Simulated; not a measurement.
# CdSiO3: a trial structure relaxed, part 2 of 3

Aim: relax a trial structure of CdSiO3 and see where it ends.

DFT PBE, scalar-relativistic, plane waves, PAW. Earlier steps stand in the parts before.

## 4. Coarse relaxation

File input.yaml:

```yaml
crystal:
  lattice:
    - [2.89184576, 1.66960793, 2.2809947]
    - [-2.89184576, 1.66960793, 2.2809947]
    - [0.0, -3.33921586, 2.2809947]
  atoms:
    - { symbol: Cd, position: [0.95333892, 0.95333892, 0.95333892] }
    - { symbol: Si, position: [0.55711545, 0.55711545, 0.55711545] }
    - { symbol: O, position: [0.55995761, 0.99773274, 0.93185528] }
    - { symbol: O, position: [0.99773274, 0.93185528, 0.55995761] }
    - { symbol: O, position: [0.93185528, 0.55995761, 0.99773274] }
basis:
  ecutwfc: 420
kpoints:
  mp_grid: { grid: [6, 6, 6] }
hamiltonian:
  xc: pbe
scf:
  occupations: { method: gaussian, width: 0.1 }
  lower_state_search: "off"
output:
  forces: true
  stress: true
  eigenvalues: true
relax:
  adjacent_minimum: "off"
  f_tol: 0.04
  max_steps: 70
  cell: { stress_tol: 0.4 }
```

Launch:

```console
$ dft run input.yaml --threads 1 --pin off --max-ram 2560MiB --backend cpu --events-out ev --progress --plain --runs-dir out
```

The log of the run:

```text
Warning: RAYON_NUM_THREADS=1 ignored (pool sized by the plan → 1); use --threads N
Engine: dft, x86_64-unknown-linux-gnu
Pseudopotentials: kind: paw
Pseudopotential: Cd, paw, valence charge 20, recommended cutoff 420 eV (normal), Cd.paw
Pseudopotential: Si, paw, valence charge 4, recommended cutoff 420 eV (normal), Si.paw
Pseudopotential: O, paw, valence charge 6, recommended cutoff 420 eV (normal), O.paw
Functional definition: PBE
  parameter kappa = 0.804
  parameter beta = 0.06672455060314922
  exchange = pbe_x(kappa = kappa, mu = beta*pi^2/3)
  correlation = pbe_c(beta = beta)
Crystal: 5 atoms, lattice volume = 66.079 Å³
Basis set: ecut = 420 eV, 1309 PW (Γ), exchange–correlation on 60×60×60 points (8 copies of the dense FFT grid, shifted against one another)
Bands: 26, of which v1, the nominal top of the filled ones, is band 21 counted from 1 (20 counted from 0)
Symmetry: 3 space group operations
Space group: R3 (ITA 146), of the structure as read, at distance tolerance 4.0e-5 Å
k-points: 40 of 216 (time reversal used)
Non-local potential: Cd, projectors of the file, l = 0: 3, l = 1: 2, l = 2: 2, l = 3: 1
Non-local potential: Si, projectors of the file, l = 0: 2, l = 1: 2, l = 2: 2
Non-local potential: O, projectors of the file, l = 0: 2, l = 1: 2, l = 2: 1
PAW form: soft (Blöchl's): semilocal exchange-correlation on the pseudo side does not see the compensation charge
PAW one-centre angular grid: Cd, 590 points (default); XC on 64 Gauss nodes
PAW one-centre angular grid: Si, 110 points (default); XC on 64 Gauss nodes
PAW one-centre angular grid: O, 110 points (default); XC on 64 Gauss nodes
Initial density: superposition of atomic densities (neutral atoms: chi_scale 0, normalization atom), corrected by the library's trained network
Initial wavefunctions: pseudopotential atomic-orbital guess
Functional: x = pbe(κ = 0.804, μ = 0.2195149727645171), c = pbe(β = 0.06672455060314922)
SCF iter   1: F=—  HF=-10575.178806 eV  |F-HF|=—  |Δ(HF+E_count)|=         —  Δρ=7.72e-3  dr2=3.26e-2  ethr=1.77e-3  ⟨swp⟩=6.7  Hψ=4937  notcnv=0
preconditioner: auto → LDOS  [metal: Δε(μ)=0.090 eV  Ē_g=11.635 eV  σ=0.100 eV  W_gap=0.45  n_scr=18 (ndim 8)  ℏωp=26.6 eV  f_vac=0.026  D(μ)=1.20/eV (n_scr^D=6)  β→1.0]
SCF iter   2: F=—  HF=-10575.180673 eV  |F-HF|=—  |Δ(HF+E_count)|=   1.87e-3  Δρ=4.76e-3  dr2=1.86e-2  ethr=7.77e-5  ⟨swp⟩=2.0  Hψ=2100  notcnv=0  defer=20
SCF iter   3: F=—  HF=-10575.175192 eV  |F-HF|=—  |Δ(HF+E_count)|=   5.48e-3  Δρ=1.41e-3  dr2=1.37e-3  ethr=4.44e-5  ⟨swp⟩=2.0  Hψ=1582  notcnv=0  defer=20
SCF iter   4: F=—  HF=-10575.174857 eV  |F-HF|=—  |Δ(HF+E_count)|=   3.35e-4  Δρ=2.96e-4  dr2=6.24e-5  ethr=3.26e-6  ⟨swp⟩=2.0  Hψ=1551  notcnv=0  defer=20
SCF iter   5: F=—  HF=-10575.174863 eV  |F-HF|=—  |Δ(HF+E_count)|=   6.06e-6  Δρ=1.11e-4  dr2=7.89e-6  ethr=1.49e-7  ⟨swp⟩=2.0  Hψ=1569  notcnv=0  defer=20
SCF iter   6: F=—  HF=-10575.174861 eV  |F-HF|=—  |Δ(HF+E_count)|=   2.10e-6  Δρ=2.57e-5  dr2=3.02e-7  ethr=1.88e-8  ⟨swp⟩=2.0  Hψ=1611  notcnv=0  defer=20
SCF iter   7: F=-10575.174861 eV  HF=-10575.174861 eV  |F-HF|=5.66e-9  |Δ(HF+E_count)|=   4.22e-9  Δρ=5.89e-6  dr2=1.34e-8  ethr=2.38e-10  ⟨swp⟩=6.7  Hψ=4394  notcnv=0
SCF 1 converged in 7 iterations: F = -10575.174861 eV  dr2 = 1.34e-8
relax step   1: F+E_penalty+E_count = -10575.17486056 eV  Δ(F+E_penalty+E_count) = +0.000e0 eV  max|allowed force component| = 3.163e1 eV/Å  Δτ_max = 0.0000 Å  P = +67.018 GPa  Ω = 66.079 Å³  (7 SCF iters, dr2 threshold 1.00e-7 eV, accepted)
[... from here on, the SCF cycles and remarks between the steps are left out ...]
relax step   2: F+E_penalty+E_count = -10583.32927608 eV  Δ(F+E_penalty+E_count) = -8.154e0 eV  max|allowed force component| = 1.205e1 eV/Å  Δτ_max = 0.1906 Å  P = +18.935 GPa  Ω = 66.704 Å³  energy of the carried Pulay correction = -2.137e-3 eV  (9 SCF iters, dr2 threshold 5.00e-7 eV, accepted)
relax step   3: F+E_penalty+E_count = -10586.50063381 eV  Δ(F+E_penalty+E_count) = -3.171e0 eV  max|allowed force component| = 5.273e0 eV/Å  Δτ_max = 0.1950 Å  P = +8.889 GPa  Ω = 67.416 Å³  energy of the carried Pulay correction = -4.549e-3 eV  (8 SCF iters, dr2 threshold 5.00e-7 eV, accepted)
relax step   4: F+E_penalty+E_count = -10588.50913015 eV  Δ(F+E_penalty+E_count) = -2.008e0 eV  max|allowed force component| = 3.637e0 eV/Å  Δτ_max = 0.1954 Å  P = +12.761 GPa  Ω = 68.391 Å³  energy of the carried Pulay correction = -7.808e-3 eV  (10 SCF iters, dr2 threshold 5.00e-7 eV, accepted)
relax step   5: F+E_penalty+E_count = -10590.16406764 eV  Δ(F+E_penalty+E_count) = -1.655e0 eV  max|allowed force component| = 2.375e0 eV/Å  Δτ_max = 0.1902 Å  P = +21.137 GPa  Ω = 71.663 Å³  energy of the carried Pulay correction = -1.841e-2 eV  (8 SCF iters, dr2 threshold 5.00e-7 eV, accepted)
relax step   6: F+E_penalty+E_count = -10591.09330997 eV  Δ(F+E_penalty+E_count) = -9.292e-1 eV  max|allowed force component| = 4.439e0 eV/Å  Δτ_max = 0.1910 Å  P = +21.558 GPa  Ω = 77.970 Å³  energy of the carried Pulay correction = -3.750e-2 eV  (8 SCF iters, dr2 threshold 5.00e-7 eV, accepted)
relax step   7: F+E_penalty+E_count = -10591.85122067 eV  Δ(F+E_penalty+E_count) = -7.579e-1 eV  max|allowed force component| = 2.152e0 eV/Å  Δτ_max = 0.1068 Å  P = +4.156 GPa  Ω = 86.350 Å³  energy of the carried Pulay correction = -6.044e-2 eV  (8 SCF iters, dr2 threshold 5.00e-7 eV, accepted)
relax step   8: F+E_penalty+E_count = -10591.95575303 eV  Δ(F+E_penalty+E_count) = -1.045e-1 eV  max|allowed force component| = 1.424e0 eV/Å  Δτ_max = 0.0207 Å  P = +0.250 GPa  Ω = 89.203 Å³  energy of the carried Pulay correction = -6.770e-2 eV  (7 SCF iters, dr2 threshold 5.00e-7 eV, accepted)
relax step   9: F+E_penalty+E_count = -10592.14926557 eV  Δ(F+E_penalty+E_count) = -1.935e-1 eV  max|allowed force component| = 4.082e-1 eV/Å  Δτ_max = 0.1549 Å  P = -1.788 GPa  Ω = 89.140 Å³  energy of the carried Pulay correction = -6.754e-2 eV  (7 SCF iters, dr2 threshold 5.00e-7 eV, accepted)
relax step  10: F+E_penalty+E_count = -10592.22262456 eV  Δ(F+E_penalty+E_count) = -7.336e-2 eV  max|allowed force component| = 3.394e-1 eV/Å  Δτ_max = 0.0903 Å  P = -1.873 GPa  Ω = 88.626 Å³  energy of the carried Pulay correction = -6.625e-2 eV  (7 SCF iters, dr2 threshold 5.00e-7 eV, accepted)
relax step  11: F+E_penalty+E_count = -10592.35056352 eV  Δ(F+E_penalty+E_count) = -1.279e-1 eV  max|allowed force component| = 2.435e-1 eV/Å  Δτ_max = 0.1804 Å  P = -0.786 GPa  Ω = 87.505 Å³  energy of the carried Pulay correction = -6.341e-2 eV  (8 SCF iters, dr2 threshold 5.00e-7 eV, accepted)
relax step  12: F+E_penalty+E_count = -10592.50141641 eV  Δ(F+E_penalty+E_count) = -1.509e-1 eV  max|allowed force component| = 3.887e-1 eV/Å  Δτ_max = 0.1920 Å  P = -5.079 GPa  Ω = 85.570 Å³  energy of the carried Pulay correction = -5.841e-2 eV  (8 SCF iters, dr2 threshold 5.00e-7 eV, accepted)
relax step  13: F+E_penalty+E_count = -10592.75540491 eV  Δ(F+E_penalty+E_count) = -2.540e-1 eV  max|allowed force component| = 8.268e-1 eV/Å  Δτ_max = 0.1947 Å  P = -5.206 GPa  Ω = 78.417 Å³  energy of the carried Pulay correction = -3.879e-2 eV  (8 SCF iters, dr2 threshold 5.00e-7 eV, accepted)
relax step  14: F+E_penalty+E_count = -10593.10835247 eV  Δ(F+E_penalty+E_count) = -3.529e-1 eV  max|allowed force component| = 1.320e0 eV/Å  Δτ_max = 0.1949 Å  P = -8.385 GPa  Ω = 72.980 Å³  energy of the carried Pulay correction = -2.254e-2 eV  (8 SCF iters, dr2 threshold 5.00e-7 eV, accepted)
relax step  15: F+E_penalty+E_count = -10593.33601723 eV  Δ(F+E_penalty+E_count) = -2.277e-1 eV  max|allowed force component| = 1.978e0 eV/Å  Δτ_max = 0.1947 Å  P = -4.926 GPa  Ω = 66.613 Å³  energy of the carried Pulay correction = -1.826e-3 eV  (8 SCF iters, dr2 threshold 5.00e-7 eV, accepted)
relax step  16: F+E_penalty+E_count = -10592.97670714 eV  Δ(F+E_penalty+E_count) = +3.593e-1 eV  max|allowed force component| = 2.737e0 eV/Å  Δτ_max = 0.1950 Å  P = +5.282 GPa  Ω = 65.476 Å³  energy of the carried Pulay correction = +2.083e-3 eV  (8 SCF iters, dr2 threshold 5.00e-7 eV, rejected (line search))
relax step  17: F+E_penalty+E_count = -10593.59390325 eV  Δ(F+E_penalty+E_count) = -2.579e-1 eV  max|allowed force component| = 1.082e-1 eV/Å  Δτ_max = 0.0781 Å  P = +0.835 GPa  Ω = 66.236 Å³  energy of the carried Pulay correction = -5.387e-4 eV  (10 SCF iters, accepted)
relax step  18: F+E_penalty+E_count = -10593.63430960 eV  Δ(F+E_penalty+E_count) = -4.041e-2 eV  max|allowed force component| = 6.394e-2 eV/Å  Δτ_max = 0.1000 Å  P = +0.062 GPa  Ω = 67.157 Å³  energy of the carried Pulay correction = -3.673e-3 eV  (7 SCF iters, dr2 threshold 5.00e-7 eV, accepted)
relax step  19: F+E_penalty+E_count = -10593.64454249 eV  Δ(F+E_penalty+E_count) = -1.023e-2 eV  max|allowed force component| = 1.941e-2 eV/Å  Δτ_max = 0.0702 Å  P = -0.094 GPa  Ω = 67.161 Å³  energy of the carried Pulay correction = -3.687e-3 eV  (7 SCF iters, dr2 threshold 5.00e-7 eV, accepted)
relax step  20: F+E_penalty+E_count = -10593.83880725 eV  Δ(F+E_penalty+E_count) = -1.943e-1 eV  max|allowed force component| = 1.416e-2 eV/Å  Δτ_max = 0.0000 Å  P = +2.893 GPa  Ω = 67.161 Å³  stress off target by 7.91e0 GPa  SCF on the basis re-selected at this cell (its energy is not comparable with the rows above)  (7 SCF iters)
relax step  21: F+E_penalty+E_count = -10593.91796548 eV  Δ(F+E_penalty+E_count) = -7.916e-2 eV  max|allowed force component| = 9.692e-2 eV/Å  Δτ_max = 0.0142 Å  P = +1.300 GPa  Ω = 68.822 Å³  energy of the carried Pulay correction = -6.869e-3 eV  (6 SCF iters, dr2 threshold 5.00e-7 eV, accepted)
relax step  22: F+E_penalty+E_count = -10593.92176364 eV  Δ(F+E_penalty+E_count) = -3.798e-3 eV  max|allowed force component| = 5.969e-3 eV/Å  Δτ_max = 0.0092 Å  P = -0.488 GPa  Ω = 70.219 Å³  energy of the carried Pulay correction = -1.351e-2 eV  (6 SCF iters, dr2 threshold 5.00e-7 eV, accepted)
relax step  23: F+E_penalty+E_count = -10593.92507615 eV  Δ(F+E_penalty+E_count) = -3.313e-3 eV  max|allowed force component| = 4.729e-3 eV/Å  Δτ_max = 0.0009 Å  P = +0.033 GPa  Ω = 69.759 Å³  energy of the carried Pulay correction = -1.128e-2 eV  (5 SCF iters, dr2 threshold 5.00e-7 eV, accepted)
relax step  24: F+E_penalty+E_count = -10593.94447360 eV  Δ(F+E_penalty+E_count) = -1.940e-2 eV  max|allowed force component| = 5.538e-3 eV/Å  Δτ_max = 0.0000 Å  P = +0.231 GPa  Ω = 69.759 Å³  stress off target by 7.21e-1 GPa  SCF on the basis re-selected at this cell (its energy is not comparable with the rows above)  (6 SCF iters)
relax step  25: F+E_penalty+E_count = -10593.94479453 eV  Δ(F+E_penalty+E_count) = -3.209e-4 eV  max|allowed force component| = 9.087e-3 eV/Å  Δτ_max = 0.0032 Å  P = +0.076 GPa  Ω = 69.963 Å³  energy of the carried Pulay correction = -7.494e-4 eV  (5 SCF iters, dr2 threshold 5.00e-7 eV, accepted)
relax step  26: F+E_penalty+E_count = -10593.94570718 eV  Δ(F+E_penalty+E_count) = -9.127e-4 eV  max|allowed force component| = 8.987e-3 eV/Å  Δτ_max = 0.0000 Å  P = +0.083 GPa  Ω = 69.963 Å³  stress off target by 1.25e-1 GPa  SCF on the basis re-selected at this cell (its energy is not comparable with the rows above)  (4 SCF iters)
basis re-selected at this cell: Δ(F+E_penalty+E_count) = -9.127e-4 eV, ΔP = +0.007 GPa vs the last step (what re-selecting the basis moved, of the pressure what is left beyond the Pulay correction that the steps carried, after the strain that the cell walked since its last selection, with what the two solves' SCF thresholds leave and, on support functions, any second-order correction that the steps lacked; it is no measure of the basis error at this ecutwfc). This SCF's stress stands 1.25e-1 GPa from its target on what of the cell is left free (relax.cell.stress_tol is 4.00e-1 GPa) and its largest allowed force component is 8.99e-3 eV/Å (relax.f_tol is 4.00e-2 eV/Å): within both
SCF converged after 4 iterations
Free energy (F): -10593.945707 eV
Harris-Foulkes:  -10593.945707 eV  (|F-HF|=1.29e-8)
Internal energy: -10593.945707 eV  (E = F + TS)
E sigma→0 (E₀):  -10593.945707 eV
Fermi energy:    6.548000 eV
--- Per-component energies (eV) ---
  E_band       = -530.744579
  E_kinetic    = 1075.014955
  E_local      = -4968.513640  (includes V_loc(G=0)·N_el)
  E_nonlocal   = 205.575187
  E_hartree    = 2180.809164
  E_xc         = -452.600058
  E_vxc        = -549.754092  (∫ρ·V_xc dr)
  E_paw        = -5073.539421  (= ΣΔE_a)
  E_vpaw       = -654.693509  (= ΣTr[D̂ρ^β])
  E_aug_tail   = 0.007408  (compensation charges beyond the density's cutoff)
  E_ewald      = -3560.699303
  E_smearing   = -0.000000  (= −TS)
  E_closure    = 0.000000  (closes the sum)
  Σ components = -10593.945707   (vs F -10593.945707, Δ=0.00e0)
--- Forces (eV/Å), atoms counted from 1 ---
  atom   1  Cd     0.00000000     0.00000000    -0.00254362
  atom   2  Si    -0.00000000    -0.00000000    -0.00289726
  atom   3  O     -0.00898663     0.00058461     0.00181004
  atom   4  O      0.00499961     0.00749035     0.00181004
  atom   5  O      0.00398703    -0.00807496     0.00181004
  max |Σ_I F_I| component: 1.08e-5 eV/Å
--- Stress (GPa, compression-positive) ---
        0.062290       0.000000      -0.000000
       -0.000000       0.062290       0.000000
       -0.000000       0.000000       0.124744
  P = ⅓ Tr σ = 0.0831 GPa (0.831 kbar)
--- Band table (eV; the first three rows and the last of 40) ---
  k-point 0: bands = ["-94.0543", "-55.1767", "-55.1767", "-55.0961", "-12.5206", "-11.0452", "-11.0452", "-0.6239", "-0.6239", "-0.4184", "-0.4184", "-0.2739", "0.5694", "3.1571", "3.1571", "3.5186", "4.2190", "4.2190", "4.5552", "4.5552", "4.7994", "7.4025", "11.3740", "13.3869", "14.2321", "14.2321"]
[... 3 lines left out ...]
--- Relaxed structure (23 steps of the walk, 22 accepted, 3 SCFs on fresh bases) ---
  F+E_penalty+E_count = -10593.94570718 eV   max|allowed force component| = 8.987e-3 eV/Å   (the final SCF, on the basis selected at the relaxed cell)
  cell:  # Å, volume = 69.9631 Å³
    - [2.634146406974974, 1.5208251371518868, 2.910708684547027]
    - [-2.634146406974974, 1.5208251371518868, 2.910708684547027]
    - [6.222215997336099e-17, -3.0416502743037737, 2.910708684547027]
  atoms:
    - { symbol: Cd, position: [1.2001083568211122, 1.2001083568211122, 1.2001083568211122] }
    - { symbol: Si, position: [0.7000384068679341, 0.7000384068679341, 0.7000384068679341] }
    - { symbol: O, position: [0.39856348887584, 1.001152900775663, 0.7001368466594509] }
    - { symbol: O, position: [1.0011529007756628, 0.7001368466594509, 0.39856348887584] }
    - { symbol: O, position: [0.7001368466594508, 0.3985634888758399, 1.0011529007756628] }
```

It took 6.7 min on 1 thread of Intel Xeon at 2.50GHz (Skylake/Cascade Lake), shared host; peak memory 0.43 GiB.

The steps of the relaxation:

```
step  E - E(step 1) (eV/cell)  largest force component (eV/Å)  pressure (GPa)  volume (Å³)
   1                   0.0000                         31.6347           67.02        66.08
   2                  -8.1544                         12.0539           18.93        66.70
   3                 -11.3258                          5.2727            8.89        67.42
   4                 -13.3343                          3.6373           12.76        68.39
   5                 -14.9892                          2.3749           21.14        71.66
   6                 -15.9184                          4.4387           21.56        77.97
   7                 -16.6764                          2.1516            4.16        86.35
   8                 -16.7809                          1.4244            0.25        89.20
   9                 -16.9744                          0.4082           -1.79        89.14
  10                 -17.0478                          0.3394           -1.87        88.63
  11                 -17.1757                          0.2435           -0.79        87.50
  12                 -17.3266                          0.3887           -5.08        85.57
  13                 -17.5805                          0.8268           -5.21        78.42
  14                 -17.9335                          1.3196           -8.38        72.98
  15                 -18.1612                          1.9782           -4.93        66.61
  16                 -17.8018                          2.7369            5.28        65.48
  17                 -18.4190                          0.1082            0.84        66.24
  18                 -18.4594                          0.0639            0.06        67.16
  19                 -18.4697                          0.0194           -0.09        67.16
  20                 -18.6639                          0.0142            2.89        67.16
  21                 -18.7431                          0.0969            1.30        68.82
  22                 -18.7469                          0.0060           -0.49        70.22
  23                 -18.7502                          0.0047            0.03        69.76
  24                 -18.7696                          0.0055            0.23        69.76
  25                 -18.7699                          0.0091            0.08        69.96
  26                 -18.7708                          0.0090            0.08        69.96
```

Step 1 is the start. Steps 20, 24, 26 each repeat the geometry before them on a plane-wave basis chosen anew, so the energy can jump there without any move. Step 16 was tried and not accepted.

Lengths and angles in the start's conventional setting:

|  | before | after | change |
| --- | --- | --- | --- |
| a (Å) | 5.784 | 5.268 | -8.9 % |
| b (Å) | 5.784 | 5.268 | -8.9 % |
| c (Å) | 6.843 | 8.732 | +27.6 % |
| volume (Å³/atom) | 13.22 | 13.99 | +5.9 % |
| shortest distance (Å) | 1.606 | 1.587 | -1.1 % |
| space group (0.01 Å) | R3 | R32 | changed |

Forces and stress were held to the start's 3 operations: a distortion of lower symmetry was not tested.

(Continued in part 3 of 3.)
